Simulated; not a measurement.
# C on Mo (100)

This session takes Mo and sets out to compare the adsorption sites of C.

Program: an electronic-structure code. Level of theory: DFT PBE+D3(BJ), scalar-relativistic, plane waves, PAW. These are calculated values, not measurements.

2 further runs of the same task are left out: 2 set aside as unsound or not needed.

## 1. The system as given

Symmetry: P4mm, No. 99, tetragonal system. Conventional cell: a = 3.130 Å, b = 3.130 Å, c = 23.260 Å, α = 90.00°, β = 90.00°, γ = 90.00°. Mo (site symmetry 4mm) is surrounded by 9 Mo at 2.71 to 3.13 Å. Mo (site symmetry 4mm) has 8 Mo at 2.69 to 2.71 Å as nearest neighbours. Around Mo (site symmetry 4mm) lie 14 Mo at 2.69 to 3.13 Å. Mo (site symmetry 4mm) has 8 Mo at 2.61 to 2.75 Å as nearest neighbours. Around Mo (site symmetry 4mm) lie 4 Mo at 2.61 Å.

As a file:

```
CELL_PARAMETERS angstrom
4.42677 0.00000 0.00000
0.00000 4.42677 0.00000
0.00000 0.00000 23.26040
ATOMIC_POSITIONS crystal
Mo 0.00000 0.50000 0.36543
Mo 0.50000 0.00000 0.36543
Mo 0.00000 0.00000 0.43271
Mo 0.50000 0.50000 0.43271
Mo 0.00000 0.50000 0.49873
Mo 0.50000 0.00000 0.49873
Mo 0.00000 0.00000 0.56904
Mo 0.50000 0.50000 0.56904
Mo 0.00000 0.50000 0.62837
Mo 0.50000 0.00000 0.62837
```

Planes are indexed in the bulk's conventional cell (Im-3m (No. 229)), a = 3.130 Å, b = 3.130 Å, c = 3.130 Å, α = 90.00°, β = 90.00°, γ = 90.00°.

This (100) slab, 6.3 Å thick as cut, with 17 Å of vacuum; its outer planes are Mo (top) and Mo (bottom), was relaxed beforehand with its lower half held: -49556.9351 eV, work function 3.91 eV (top face), 4.01 eV (bottom face), dipole along +c 0.010 e·Å per cell.

## 2. C at the top (Mo) site

File input.yaml:

```yaml
crystal:
  lattice:
    - [4.4267697057, 0.0, 0.0]
    - [0.0, 4.4267697057, 0.0]
    - [0.0, 0.0, 25.2603977553]
  atoms:
    - { symbol: Mo, position: [0.0, 0.5, 0.3364950973] }
    - { symbol: Mo, position: [0.5, 0.0, 0.3364950973] }
    - { symbol: Mo, position: [0.0, 0.0, 0.3984537194] }
    - { symbol: Mo, position: [0.5, 0.5, 0.3984537194] }
    - { symbol: Mo, position: [0.0, 0.5, 0.4592429012] }
    - { symbol: Mo, position: [0.5, 0.0, 0.4592429012] }
    - { symbol: Mo, position: [0.0, 0.0, 0.5239822055] }
    - { symbol: Mo, position: [0.5, 0.5, 0.5239822055] }
    - { symbol: Mo, position: [0.0, 0.5, 0.5786231009] }
    - { symbol: Mo, position: [0.5, 0.0, 0.5786231009] }
    - { symbol: C, position: [0.5, 0.0, 0.6696747155] }
basis:
  ecutwfc: 420
kpoints:
  mp_grid: { grid: [7, 7, 1] }
hamiltonian:
  xc: pbe
  dispersion: d3bj
scf:
  occupations: { method: gaussian, width: 0.1 }
output:
  forces: true
  eigenvalues: true
  write_density: true
  write_potential: true
  elf: true
  volumetric_format: npy
relax:
  adjacent_minimum: "off"
  f_tol: 0.03
  max_steps: 70
  constraints: [{ sites: [0, 1, 2, 3] }]
efield:
  axis: 3
  dipole_correction: true
```

Command:

```sh
dft run input.yaml --threads 2 --pin off --max-ram 5120MiB --backend cpu --events-out ev --progress --plain --runs-dir out
```

The program printed:

```text
Warning: RAYON_NUM_THREADS=2 ignored (pool sized by the plan → 2); use --threads N
Engine: dft, x86_64-unknown-linux-gnu
Pseudopotentials: kind: paw
Pseudopotential: Mo, paw, valence charge 14, recommended cutoff 420 eV (normal), Mo.paw
Pseudopotential: C, paw, valence charge 4, recommended cutoff 420 eV (normal), C.paw
Functional definition: PBE
  parameter kappa = 0.804
  parameter beta = 0.06672455060314922
  exchange = pbe_x(kappa = kappa, mu = beta*pi^2/3)
  correlation = pbe_c(beta = beta)
Crystal: 11 atoms, lattice volume = 495.010 Å³
Basis set: ecut = 420 eV, 9773 PW (Γ), exchange–correlation on 60×60×360 points (8 copies of the dense FFT grid, shifted against one another)
Bands: 87, of which v1, the nominal top of the filled ones, is band 72 counted from 1 (71 counted from 0)
Symmetry: 8 space group operations
Space group: P4mm (ITA 99), of the structure as read, at distance tolerance 7.9e-5 Å
k-points: 10 of 49
Non-local potential: Mo, projectors of the file, l = 0: 3, l = 1: 2, l = 2: 2, l = 3: 1
Non-local potential: C, projectors of the file, l = 0: 2, l = 1: 2, l = 2: 1
PAW form: soft (Blöchl's): semilocal exchange-correlation on the pseudo side does not see the compensation charge
PAW one-centre angular grid: Mo, 590 points (default); XC on 64 Gauss nodes
PAW one-centre angular grid: C, 110 points (default); XC on 64 Gauss nodes
Initial density: superposition of atomic densities (neutral atoms: chi_scale 0, normalization atom), corrected by the library's trained network
Initial wavefunctions: pseudopotential atomic-orbital guess
Functional: x = pbe(κ = 0.804, μ = 0.2195149727645171), c = pbe(β = 0.06672455060314922)
SCF iter   1: F=—  HF=-49803.498662 eV  |F-HF|=—  |Δ(HF+E_count)|=         —  Δρ=1.90e-2  dr2=1.81e1  ethr=1.77e-3  p=-0.311 e·Å  D=-1.14e-1 V/Å  ΔV_dip=2.87 eV  dr2_dipole=9.55e0  V_vac-E_F(+/−)=6.75/3.89 eV  ⟨swp⟩=9.6  Hψ=4306  notcnv=0
efield: sawtooth ramp at fractional position 0.9531 (placed from the atoms, in the widest stretch of the axis that holds none; the zero of the levels goes with the place), width 0.1000; the density the first Hamiltonian is built on has a dipole p = -0.311 e·Å; the dipole correction subtracts the counter field D = -1.14e-1 V/Å, which shifts the + side's vacuum level by +2.87 eV against the − side's; the planar-averaged density in the ramp window peaks in size at 4.2e-5 e/Å³
preconditioner: auto → LDOS  [metal: Δε(μ)=0.041 eV  Ē_g=3.799 eV  σ=0.100 eV  W_gap=0.22  n_scr=96 (ndim 8)  ℏωp=13.4 eV  f_vac=0.574  D(μ)=16.51/eV (n_scr^D=130)  β→1.0]
SCF iter   2: F=—  HF=-49803.244757 eV  |F-HF|=—  |Δ(HF+E_count)|=   2.54e-1  Δρ=6.13e-3  dr2=2.72e-1  ethr=1.77e-3  p=-0.278 e·Å  D=-1.02e-1 V/Å  ΔV_dip=2.57 eV  dr2_dipole=1.31e-2  V_vac-E_F(+/−)=6.52/3.95 eV  ⟨swp⟩=2.0  Hψ=1091  notcnv=0  defer=51
SCF iter   3: F=—  HF=-49803.258464 eV  |F-HF|=—  |Δ(HF+E_count)|=   1.37e-2  Δρ=4.22e-3  dr2=3.24e-1  ethr=1.89e-4  p=-0.274 e·Å  D=-1.00e-1 V/Å  ΔV_dip=2.53 eV  dr2_dipole=9.25e-2  V_vac-E_F(+/−)=6.49/3.96 eV  ⟨swp⟩=2.2  Hψ=1396  notcnv=0  defer=52
SCF iter   4: F=—  HF=-49803.243866 eV  |F-HF|=—  |Δ(HF+E_count)|=   1.46e-2  Δρ=1.32e-3  dr2=2.50e-2  ethr=1.89e-4  p=-0.269 e·Å  D=-9.83e-2 V/Å  ΔV_dip=2.48 eV  dr2_dipole=3.12e-4  V_vac-E_F(+/−)=6.46/3.98 eV  ⟨swp⟩=2.0  Hψ=1007  notcnv=0  defer=52
SCF iter   5: F=—  HF=-49803.245085 eV  |F-HF|=—  |Δ(HF+E_count)|=   1.22e-3  Δρ=9.17e-4  dr2=1.38e-2  ethr=1.74e-5  p=-0.266 e·Å  D=-9.73e-2 V/Å  ΔV_dip=2.46 eV  dr2_dipole=3.36e-4  V_vac-E_F(+/−)=6.45/3.99 eV  ⟨swp⟩=2.9  Hψ=1224  notcnv=0  defer=52
SCF iter   6: F=—  HF=-49803.244928 eV  |F-HF|=—  |Δ(HF+E_count)|=   1.57e-4  Δρ=2.37e-4  dr2=7.35e-4  ethr=9.58e-6  p=-0.264 e·Å  D=-9.65e-2 V/Å  ΔV_dip=2.44 eV  dr2_dipole=5.14e-5  V_vac-E_F(+/−)=6.44/4.00 eV  ⟨swp⟩=1.9  Hψ=977  notcnv=0  defer=47
SCF iter   7: F=—  HF=-49803.244927 eV  |F-HF|=—  |Δ(HF+E_count)|=   1.40e-6  Δρ=5.76e-5  dr2=3.69e-5  ethr=5.10e-7  p=-0.263 e·Å  D=-9.61e-2 V/Å  ΔV_dip=2.43 eV  dr2_dipole=5.14e-6  V_vac-E_F(+/−)=6.43/4.00 eV  ⟨swp⟩=2.2  Hψ=1205  notcnv=0  defer=47
SCF iter   8: F=-49803.244932 eV  HF=-49803.244933 eV  |F-HF|=1.09e-6  |Δ(HF+E_count)|=   6.61e-6  Δρ=2.49e-5  dr2=5.90e-6  ethr=1.56e-8  p=-0.263 e·Å  D=-9.61e-2 V/Å  ΔV_dip=2.43 eV  dr2_dipole=1.40e-7  V_vac-E_F(+/−)=6.43/4.01 eV  ⟨swp⟩=24.7  Hψ=9967  notcnv=0
SCF 1 converged in 8 iterations: F = -49803.244932 eV  dr2 = 5.90e-6
  Residual-converged pass: ⟨swp⟩=1.0  Hψ=910  notcnv=0  max |occ|·‖R‖ = 7.1e-9 eV (tolerance 1.0e-8 eV)  dr2=5.90e-6  dr2_onsite=8.74e-8  max |Δocc| = 5.3e-11
relax step   1: F+E_penalty+E_count = -49803.24493202 eV  Δ(F+E_penalty+E_count) = +0.000e0 eV  max|allowed force component| = 4.510e0 eV/Å  Δτ_max = 0.0000 Å  (8 SCF iters, dr2 threshold 2.25e-5 eV, accepted)
[... from here on, the SCF cycles and remarks between the steps are left out ...]
relax step   2: F+E_penalty+E_count = -49804.69749406 eV  Δ(F+E_penalty+E_count) = -1.453e0 eV  max|allowed force component| = 3.439e0 eV/Å  Δτ_max = 0.1947 Å  (9 SCF iters, dr2 threshold 1.00e-4 eV, accepted)
relax step   3: F+E_penalty+E_count = -49804.71672390 eV  Δ(F+E_penalty+E_count) = -1.923e-2 eV  max|allowed force component| = 6.522e0 eV/Å  Δτ_max = 0.1949 Å  (9 SCF iters, dr2 threshold 1.00e-4 eV, accepted)
relax step   4: F+E_penalty+E_count = -49804.98416055 eV  Δ(F+E_penalty+E_count) = -2.674e-1 eV  max|allowed force component| = 1.892e0 eV/Å  Δτ_max = 0.1761 Å  (7 SCF iters, dr2 threshold 1.00e-4 eV, accepted)
relax step   5: F+E_penalty+E_count = -49805.13051632 eV  Δ(F+E_penalty+E_count) = -1.464e-1 eV  max|allowed force component| = 3.316e-1 eV/Å  Δτ_max = 0.1191 Å  (6 SCF iters, dr2 threshold 1.00e-4 eV, accepted)
relax step   6: F+E_penalty+E_count = -49805.14668139 eV  Δ(F+E_penalty+E_count) = -1.617e-2 eV  max|allowed force component| = 5.026e-2 eV/Å  Δτ_max = 0.0416 Å  (7 SCF iters, dr2 threshold 6.87e-6 eV, accepted)
relax step   7: F+E_penalty+E_count = -49805.14688793 eV  Δ(F+E_penalty+E_count) = -2.065e-4 eV  max|allowed force component| = 1.977e-2 eV/Å  Δτ_max = 0.0091 Å  (8 SCF iters, accepted)
WARN: The output density's exchange-correlation potential varies sharply where the density is thin. Do not read a vacuum level from v_tot or v_xc, or from such a field of the output density. On a cell that repeats whose density bears no net charge and no dipole along the vacuum's axis use v_es (v_loc + v_h of the components); under efield.dipole_correction with no amplitude use v_es + v_field, which holds any external_charges[].barrier, or the levels of the report's work_function block, which leave it out; under a non-zero efield.amplitude the vacuum is tilted and has no level; on a cell that repeats and bears such a dipole with no correction it is tilted too, and efield.dipole_correction with no amplitude gives each side of its ramp a level where efield: is served; in a cell that repeats whose density bears a net charge (total_charge, or a fill off its count) it is curved and has none; of a slab under crystal.periodic whose density bears no net charge use v_es, which has a level on each side, short of where the two are joined; of another it falls or rises all the way out and has none; of a slab beside external_charges read slab_vacuum_level instead, which it has where they leave it neutral. The grid or the basis barely resolves most such structure, and the values can differ between equally converged runs; as a rule a tighter scf.convergence.dr2_threshold does not remove it. Where the density itself ripples (under the LDA too) a higher basis.ecutwfc lessens it. The files hold the spikes' plane waves up to the density's cutoff. Files: v_tot_of_output_density and the like, and their columns of v_z.tsv (output.write_potential); v_xc_of_output_density and the like, and their columns of v_comp_z.tsv (output.write_potential_components). Measured: with its Gaussian average of σ = 0.25 Å subtracted twice, the exchange-correlation potential is over 0.1 eV at 46 of the grid points where the equally averaged density (valence and model cores) is under 1e-3 e/Å³, and 0.202 eV at the most among them, at an averaged density of 9.7e-4 e/Å³. The input density's (outcome.potential() and, of a run that writes arrays, v_tot and v_xc) is over 0.1 eV, so measured, at 53 points of its own thin density, 0.202 eV at the most. See output.write_potential in the manual, Limitations
SCF converged after 8 iterations
Free energy (F): -49805.146888 eV
Harris-Foulkes:  -49805.146888 eV  (|F-HF|=1.45e-8)
Internal energy: -49805.065066 eV  (E = F + TS)
E sigma→0 (E₀):  -49805.105977 eV
Entropy (-TS):   -0.081822 eV (-7.438 meV/atom)
Fermi energy:    3.255741 eV
Dipole field:    D = -0.102612 V/Å  (p = -0.280705 e·Å, saw-weighted, corrected)
Work function:   Φ+ = 6.5312 eV   Φ− = 3.9392 eV
Levels:          The Fermi level and band energies are counted from a zero that moves with the ramp; work functions are not
--- Per-component energies (eV) ---
  E_band       = -3004.382272
  E_kinetic    = 4481.104491
  E_local      = -192937.089470  (includes V_loc(G=0)·N_el)
  E_nonlocal   = 1465.183553
  E_hartree    = 93890.713470
  E_xc         = -1871.059976
  E_vxc        = -2333.278735  (∫ρ·V_xc dr)
  E_paw        = -32112.951409  (= ΣΔE_a)
  E_vpaw       = -1447.868710  (= ΣTr[D̂ρ^β])
  E_aug_tail   = 0.000440  (compensation charges beyond the density's cutoff)
  E_efield     = 0.014402  (sawtooth field / dipole correction)
  E_vefield    = -13.853611  (∫n·V_field dr)
  E_ewald      = 77284.307568
  E_disp       = -5.288133  (pairwise vdW)
  E_smearing   = -0.081822  (= −TS)
  E_closure    = 0.000000  (closes the sum)
  Σ components = -49805.146888   (vs F -49805.146888, Δ=0.00e0)
--- Forces (eV/Å), atoms counted from 1 ---
  atom   1  Mo     0.00000000     0.00000000     1.06678083
  atom   2  Mo    -0.00000000     0.00000000     1.44975528
  atom   3  Mo    -0.00000000     0.00000000    -1.27240740
  atom   4  Mo    -0.00000000     0.00000000    -1.27240740
  atom   5  Mo    -0.00000000     0.00000000    -0.01976675
  atom   6  Mo    -0.00000000     0.00000000     0.00943854
  atom   7  Mo     0.00000000     0.00000000     0.01301085
  atom   8  Mo     0.00000000     0.00000000     0.01301085
  atom   9  Mo     0.00000000     0.00000000     0.01506244
  atom  10  Mo     0.00000000     0.00000000     0.00371059
  atom  11  C     -0.00000000     0.00000000    -0.00618776
  max |Σ_I F_I| component: 6.19e-8 eV/Å
--- Band table (eV; the first three rows and the last of 10) ---
  k-point 0: bands = ["-57.9268", "-57.7795", "-57.6846", "-57.6311", "-57.6024", "-57.4657", "-57.4371", "-57.4355", "-57.3936", "-56.7895", "-32.5275", "-32.5275", "-32.1733", "-32.1286", "-32.1286", "-32.0710", "-32.0710", "-31.9718", "-31.9280", "-31.8278", "-31.8187", "-31.8187", "-31.7207", "-31.6795", "-31.6795", "-31.6250", "-31.5164", "-31.5125", "-31.4496", "-31.4496", "-31.3117", "-31.3117", "-31.2796", "-31.2105", "-31.2105", "-31.1433", "-31.1433", "-30.9853", "-30.8685", "-30.8685", "-4.7119", "-3.1729", "-1.8263", "-1.6164", "-1.5145", "-1.3645", "-1.3466", "-0.5643", "-0.2988", "-0.1337", "-0.0549", "-0.0549", "-0.0148", "0.3853", "0.3853", "0.4276", "1.0288", "1.0552", "1.1439", "1.1439", "2.0005", "2.0005", "2.2448", "2.2448", "2.3039", "2.5620", "2.5620", "2.9162", "3.0622", "3.0692", "3.0692", "3.1948", "3.3908", "4.0881", "4.0881", "4.4430", "4.6285", "4.6548", "4.8496", "4.9151", "4.9151", "5.3707", "5.3767", "5.5132", "5.6550", "5.8170", "5.8574"]
[... 3 lines left out ...]
--- Relaxed structure (7 steps of the walk, 7 accepted, 0 SCFs on fresh bases) ---
  F+E_penalty+E_count = -49805.14688793 eV   max|allowed force component| = 1.977e-2 eV/Å
  atoms:
    - { symbol: Mo, position: [0.0, 0.5, 0.33649509730000005] }
    - { symbol: Mo, position: [0.5, 0.0, 0.33649509730000005] }
    - { symbol: Mo, position: [0.0, 0.0, 0.3984537194000001] }
    - { symbol: Mo, position: [0.5, 0.5, 0.3984537194000001] }
    - { symbol: Mo, position: [-1.699470346418893e-37, 0.5, 0.46022921902485053] }
    - { symbol: Mo, position: [0.5, 0.0, 0.4605002669340674] }
    - { symbol: Mo, position: [-9.432060422624857e-36, 0.0, 0.5220662841970524] }
    - { symbol: Mo, position: [0.5, 0.5, 0.5220662841970524] }
    - { symbol: Mo, position: [3.7388347621215644e-36, 0.5, 0.5806060551827402] }
    - { symbol: Mo, position: [0.5, 0.0, 0.5887151175193608] }
    - { symbol: C, position: [0.5, 0.0, 0.6578142655821916] }
```

Run time: 56 s. Hardware: 2 threads of AMD EPYC 9R45 (Zen 5), shared host; peak memory 1 GiB.

The steps of the relaxation:

| step | E - E(step 1) (eV/cell) | largest force component (eV/Å) |
| --- | --- | --- |
| 1 | 0.0000 | 4.5103 |
| 2 | -1.4526 | 3.4388 |
| 3 | -1.4718 | 6.5219 |
| 4 | -1.7392 | 1.8922 |
| 5 | -1.8856 | 0.3316 |
| 6 | -1.9017 | 0.0503 |
| 7 | -1.9020 | 0.0198 |

Step 1 is the start.

A dipole layer in the vacuum cancels the field that periodic copies would set up if the slab's two faces differ.

Atoms 1, 2, 3, 4 (counted from 1; the input counts from 0) are held at their places.

Read from this run: work function 6.53 eV (top face), 3.94 eV (bottom face); dipole along +c -0.281 e·Å per cell.

Plane-averaged electrostatic potential energy of an electron across the slab, counted from the Fermi level:

z (Å), V (eV) and a bar:
```
     2.53       3.94 ###########################
     2.81       3.94 ###########################
     3.37       3.94 ###########################
     3.65       3.94 ###########################
     4.21       3.94 ###########################
     4.49       3.93 ###########################
     5.05       3.92 ###########################
     5.33       3.90 ###########################
     5.89       3.81 ##########################
     6.17       3.71 ##########################
     6.46       3.51 ##########################
     7.02       2.51 #########################
     7.30       1.31 #######################
     7.86      -6.23 #############
     8.14     -12.17 ######
     8.70     -15.16 ##
     8.98     -11.45 #######
     9.54     -10.91 #######
     9.82     -14.97 ##
    10.38     -14.27 ###
    10.67     -10.42 ########
    10.95      -9.71 #########
    11.51     -16.36 
    11.79     -16.08 #
    12.35      -9.49 #########
    12.63     -10.85 #######
    13.19     -16.48 
    13.47     -14.43 ###
    14.03      -8.79 ##########
    14.31     -11.65 ######
    14.59     -15.07 ##
    15.16     -11.34 #######
    15.44      -5.19 ###############
    16.00       2.12 ########################
    16.28       1.60 ########################
    16.84       1.79 ########################
    17.12       4.04 ###########################
    17.68       6.09 #############################
    17.96       6.34 ##############################
    18.52       6.50 ##############################
    18.80       6.52 ##############################
    19.09       6.52 ##############################
    19.65       6.53 ##############################
    19.93       6.53 ##############################
    20.49       6.53 ##############################
    20.77       6.53 ##############################
    21.33       6.53 ##############################
    21.61       6.53 ##############################
    22.17       6.53 ##############################
    22.45       6.53 ##############################
```

Density in a lattice plane of the grid's cell (edges 4.43 and 25.26 Å, at 0.000 of the third edge), which holds Mo and C.

Values in e/Å³, 12 rows by 6 columns:
```
0.00 0.00 0.00 0.00 0.00 0.00
0.00 0.00 0.00 0.00 0.00 0.00
0.00 0.00 0.00 0.00 0.00 0.00
0.01 0.05 0.57 1.63 0.57 0.05
0.16 0.20 2.18 6.55 2.18 0.20
4.22 1.05 0.39 0.62 0.39 1.05
5.30 1.31 0.33 0.39 0.33 1.31
0.15 0.20 2.27 6.49 2.27 0.20
0.01 0.01 0.01 0.01 0.01 0.01
0.00 0.00 0.00 0.00 0.00 0.00
0.00 0.00 0.00 0.00 0.00 0.00
0.00 0.00 0.00 0.00 0.00 0.00
```
Columns run along the first of these edges and rows up along the second, over one cell in 6 and 12 even steps from the bottom left corner. Atoms in the plane (fractional): Mo at (0.50, 0.34), Mo at (0.00, 0.40), Mo at (0.50, 0.46), Mo at (1.00, 0.52), Mo at (0.50, 0.59), C at (0.50, 0.66).

ELF in the same plane.

Ten even steps from ' ' (0.00) to '@' (0.90):
```
            
            
            
            
    ..::..  
  ::%%@@%%::
  --%%--%%--
--::******::
**--::--::--
##==--::--==
::--******--
--**==--==**
..--++**++--
--::::==::::
....      ..
            
            
            
            
            
```
Columns run along the first of these edges and rows up along the second, over one cell in 6 and 20 even steps from the bottom left corner. Atoms in the plane (fractional): Mo at (0.50, 0.34), Mo at (0.00, 0.40), Mo at (0.50, 0.46), Mo at (1.00, 0.52), Mo at (0.50, 0.59), C at (0.50, 0.66).

Both are smooth fields of the valence electrons: close to the nuclei they are not physical.

Maxima of ELF outside the ion cores: 0.93 beside C, off the lines to its neighbours, 0.9 Å from C; 0.49 between the atoms, 1.7 Å from Mo.

(Part 1 of 3 ends here.)
